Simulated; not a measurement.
# Cu(NCMe)(SH) (C₂H₄CuNS): geometry, orbitals and charge

Aim: characterise Cu(NCMe)(SH) (C₂H₄CuNS) as a singlet: its structure, frontier levels and distribution of charge.

Program: an electronic-structure code, Gaussian basis. Level of theory: RKS PBE0-D4/def2-TZVP. These are calculated values, not measurements.

Plan: a search for the lowest solution at PBE0-D4/def2-SVP; a single point at PBE0-D4/def2-TZVP.

2 further runs of the same task are left out: 2 set aside as unsound or not needed.

### 1 The structure

The singlet was relaxed beforehand with PBE0-D4/def2-SVP.

9 atoms, charge 0, spin multiplicity 1.

Atoms are counted from 1 here; the program's logs count them from 0.

Bond lengths: C1–C2 1.447 Å, C1–N4 1.156 Å, C2–H6 1.100 Å, C2–H7 1.100 Å, C2–H8 1.100 Å, Cu3–N4 1.860 Å, Cu3–S5 2.143 Å, S5–H9 1.354 Å. Angles: C2–C1–N4 179.9°, C1–C2–H6 109.8°, C1–C2–H7 110.1°, C1–C2–H8 110.0°, H6–C2–H7 108.9°, H6–C2–H8 108.9°, H7–C2–H8 109.0°, N4–Cu3–S5 178.5°, C1–N4–Cu3 178.5°, Cu3–S5–H9 93.1°.

No spin-orbit coupling is included.

Bonds by kind at the end (by distance):

```csv
bond,count,shortest (Å),longest (Å)
C–C,1,1.447,1.447
Cu–S,1,2.143,2.143
C–N,1,1.156,1.156
Cu–N,1,1.860,1.860
C–H,3,1.100,1.100
H–S,1,1.354,1.354
```

### 2 Searching for the lowest solution, PBE0-D4/def2-SVP

start.molden holds the orbitals of an earlier run on this state, given as this run's starting guess.

Input file in.yaml:

```yaml
crystal:
  periodic: [false, false, false]
  atoms:
    - {symbol: C, position_ang: [0.111625, 0.049925, 0.854627]}
    - {symbol: C, position_ang: [0.134957, 0.068400, 2.301147]}
    - {symbol: Cu, position_ang: [0.108665, 0.042357, -2.160746]}
    - {symbol: N, position_ang: [0.095299, 0.036849, -0.301002]}
    - {symbol: S, position_ang: [0.171965, 0.075556, -4.302831]}
    - {symbol: H, position_ang: [1.037995, 0.588602, 2.652492]}
    - {symbol: H, position_ang: [0.140305, -0.959438, 2.692396]}
    - {symbol: H, position_ang: [-0.751300, 0.593838, 2.685847]}
    - {symbol: H, position_ang: [-1.049502, -0.496079, -4.421930]}
basis:
  gaussian: {orbitals: def2-SVP, initial_orbitals: start.molden}
hamiltonian: {xc: pbe0, dispersion: d4}
output: {orbitals: {seedname: orbitals}}
```

On the command line:

```console
> dft run in.yaml --threads 2 --pin off --events-out ev --progress --plain --max-ram 4352MiB
```

Output:

```text
Functional definition: PBE0
  name "PBE0"
  cite "Adamo & Barone, J. Chem. Phys. 110, 6158 (1999) doi:10.1063/1.478522"
  cite "Perdew, Burke & Ernzerhof, Phys. Rev. Lett. 77, 3865 (1996) doi:10.1103/PhysRevLett.77.3865"
  parent pbe
  parameter a = 0.25
  parameter kappa = 0.804
  parameter beta = 0.06672455060314922
  exchange = (1 - a)*pbe_x(kappa = kappa, mu = beta*pi^2/3) + a*exact_x
  correlation = pbe_c(beta = beta)
1150 factors; integrals over basis functions are off by at most 1.3e-3 eV
mean field evaluation 1: about -59079.0606 eV, gradient 8.4e-1 eV
mean field evaluation 2: about -59079.3189 eV, gradient 5.0e-4 eV
mean field evaluation 4: about -59079.3189 eV, gradient 2.1e-5 eV
mean field evaluation 8: about -59078.1305 eV, gradient 2.3e1 eV
mean field evaluation 16: about -59079.3189 eV, gradient 2.8e-2 eV
mean field -59079.31889002 eV, -2171.1249238078 hartree, gradient 2.1e-5 eV, S^2 0.000000; 1 other end points of the search recorded, 0 dependent functions left out
reference -59079.31893237 eV, -2171.1249253639 hartree; 34, 34 occupied and 77, 77 virtual orbitals, 1150 factors
Total energy: -59079.46873627 eV, -2171.1304305559 hartree
```

It took 1.1 s on 2 threads of AMD EPYC 9R45, shared host.

HOMO -5.00 eV, LUMO -0.69 eV.

### 3 Single point, PBE0-D4/def2-TZVP

Changes to in.yaml since step 2:

```diff
@@ -13,4 +13,5 @@
 basis:
-  gaussian: {orbitals: def2-SVP, initial_orbitals: start.molden}
+  gaussian: {orbitals: def2-TZVP, initial_orbitals: start.molden}
 hamiltonian: {xc: pbe0, dispersion: d4}
+scf: {omitted_lower_state_checks: [starts]}
 output: {orbitals: {seedname: orbitals}}
```

The command is unchanged.

Output:

```text
Functional definition: PBE0
  name "PBE0"
  cite "Adamo & Barone, J. Chem. Phys. 110, 6158 (1999) doi:10.1063/1.478522"
  cite "Perdew, Burke & Ernzerhof, Phys. Rev. Lett. 77, 3865 (1996) doi:10.1103/PhysRevLett.77.3865"
  parent pbe
  parameter a = 0.25
  parameter kappa = 0.804
  parameter beta = 0.06672455060314922
  exchange = (1 - a)*pbe_x(kappa = kappa, mu = beta*pi^2/3) + a*exact_x
  correlation = pbe_c(beta = beta)
these checks for a lower state are left out or cut short: starts
1504 factors; their error is unknown
mean field evaluation 1: about -59090.2013 eV, gradient 1.5e2 eV
mean field evaluation 2: about -59093.6008 eV, gradient 4.7e0 eV
mean field evaluation 4: about -59093.7015 eV, gradient 5.5e-4 eV
mean field evaluation 8: about -59093.7636 eV, gradient 2.4e-5 eV
mean field -59093.76356533 eV, -2171.6557558342 hartree, gradient 2.4e-5 eV, S^2 0.000000; 0 other end points of the search recorded, 0 dependent functions left out
reference -59093.76360244 eV, -2171.6557571982 hartree; 34, 34 occupied and 165, 165 virtual orbitals, 1504 factors
Total energy: -59093.91340635 eV, -2171.6612623901 hartree
Checks for a lower state left out: starts
```

It took 1.9 s on 2 threads of AMD EPYC 9R45, shared host; peak memory 0.6 GiB.

HOMO -5.35 eV, LUMO -0.87 eV.

Mulliken charges, from this run's orbitals:

| atom | value (e) |
| --- | --- |
| C1 | -0.09 |
| C2 | -0.25 |
| Cu3 | 0.04 |
| N4 | 0.10 |
| S5 | -0.50 |
| H6 | 0.18 |
| H7 | 0.18 |
| H8 | 0.18 |
| H9 | 0.14 |

Largest Mayer bond orders: C1–N4 2.66; Cu3–S5 1.05; C1–C2 1.00; S5–H9 0.95; C2–H7 0.94; C2–H8 0.94; C2–H6 0.94; Cu3–N4 0.72.

### 4 Outcome

| quantity | value |
| --- | --- |
| point group | C1 |
| near neighbours of the metal | N 1.86, S 2.14 Å |
| HOMO, LUMO at PBE0-D4/def2-TZVP | -5.35, -0.87 eV |
| charge on the metal (Mulliken, PBE0-D4/def2-TZVP) | +0.04 e |

In words: The metal has 2 near neighbours by the distance rule, from 1.86 to 2.14 Å. No usable vibrations, so a minimum isn't proven. Whether this spin is the lowest isn't tested here. The point group is read from a loosely relaxed geometry; soft torsions can leave it below the true symmetry.
